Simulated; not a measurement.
**H2Br (doublet): inputs that go wrong at distance H1–H2 along a hydrogen transfer = 0.831 Å**

2 inputs are run for H2Br (doublet) as typed; the log has to tell whether the result can be used and what must change.

The runs use an electronic-structure code, Gaussian basis; the settings change from run to run.

8 further runs of the same task are left out: 8 that didn't finish.

## (1) The system

The geometry derives from fragments relaxed apart (PBE0/def2-TZVP) and kept rigid, so it is no stationary point. A hydrogen atom is moved between rigid fragments. No spin-orbit coupling is included. 

3 atoms, charge 0, spin multiplicity 2.

Atoms are counted from 1 here; the program's logs count them from 0.

Bond lengths: H1–H2 0.831 Å.

As a file:

```
H     0.00000    0.00000   -1.23667
H     0.00000    0.00000   -0.40567
Br    0.00000    0.00000    1.64233
```

## (2) Input 1

File in.yaml:

```yaml
crystal:
  periodic: [false, false, false]
  atoms:
    - {symbol: H, position_ang: [0.000000, 0.000000, -1.236667]}
    - {symbol: H, position_ang: [0.000000, 0.000000, -0.405667]}
    - {symbol: Br, position_ang: [0.000000, 0.000000, 1.642333]}
basis:
  gaussian: {orbitals: "6-31G*"}
magnetization: {spin_polarized: false, initial_magnetization: 1}
hamiltonian: {pseudopotentials: {relativity: scalar}}
correlation: {active_space: {window: {electrons: 5, orbitals: 3}, states: [{multiplicity: 2, weights: [1, 1, 1, 0.5]}], root: 1}}
output: {forces: true}
```

Command:

```console
dft run in.yaml --threads 1 --pin off --events-out ev --progress --plain --max-ram 2393MiB
```

Log:

```text
Functional definition: HF
  name "HF"
  cite "Fock, Z. Phys. 61, 126 (1930) doi:10.1007/BF01340294"
  parent pbe
  exchange = exact_x
  correlation = 0
579 factors; integrals over basis functions are off by at most 1.5e-7 eV
mean field evaluation 1: about -70703.9474 eV, gradient 1.2e1 eV
mean field evaluation 2: about -70703.9525 eV, gradient 1.2e1 eV
mean field evaluation 4: about -70704.7068 eV, gradient 1.6e0 eV
mean field evaluation 8: about -70704.7357 eV, gradient 1.2e-1 eV
mean field evaluation 16: about -70704.4355 eV, gradient 4.8e-2 eV
mean field evaluation 32: about -70704.7358 eV, gradient 7.3e-2 eV
mean field evaluation 64: about -70704.4356 eV, gradient 5.1e-7 eV
mean field -70704.73583232 eV, -2598.3511164466 hartree, gradient 2.1e-6 eV, S^2 0.750000; 9 other end points of the search recorded, 0 dependent functions left out
reference -70704.73583232 eV, -2598.3511164466 hartree; 19, 18 occupied and 20, 21 virtual orbitals, 579 factors
Error: 4 states are sought, and the space of determinants holds 3 states of this symmetry and spin
```

It took 0.96 s on 1 thread of Arm Neoverse V2, shared host.

Diagnosis: The run stopped with an error. It says: «4 states are sought, and the space of determinants holds 3 states of this symmetry and spin». Cure: ask for fewer states or enlarge the space.

## (3) Input 2

File in.yaml:

```yaml
crystal:
  periodic: [false, false, false]
  atoms:
    - {symbol: H, position_ang: [0.000000, 0.000000, -1.236667]}
    - {symbol: H, position_ang: [0.000000, 0.000000, -0.405667]}
    - {symbol: Br, position_ang: [0.000000, 0.000000, 1.642333]}
basis:
  gaussian: {orbitals: 6-31G}
magnetization: {spin_polarized: false, initial_magnetization: 1}
hamiltonian: {xc: {name: r2SCAN}, pseudopotentials: {relativity: scalar}}
correlation: {method: fic_mrcisd_q, electrons: outside_noble_gas}
scf: {lower_state_search: off}
```

The command is unchanged.

Log:

```text
Error: this correlation method needs an active space: name one as the reference
```

It took 0.03 s on 1 thread of Arm Neoverse V2, shared host.

Diagnosis: The run was refused. This method needs an active space and has none. Cure: add an active_space block.

## (4) How the runs ended

| input | level | ended | cause | time |
| --- | --- | --- | --- | --- |
| 1 | CASSCF(5,3)/6-31G* | stopped by an error | 4 states are sought, and the space of determinants holds 3 states of this symmetry and spin | 0.96 s |
| 2 | 'fic_mrcisd_q'/6-31G | refused | this method needs an active space and has none | 0.03 s |

1 stopped by an error, 1 refused.
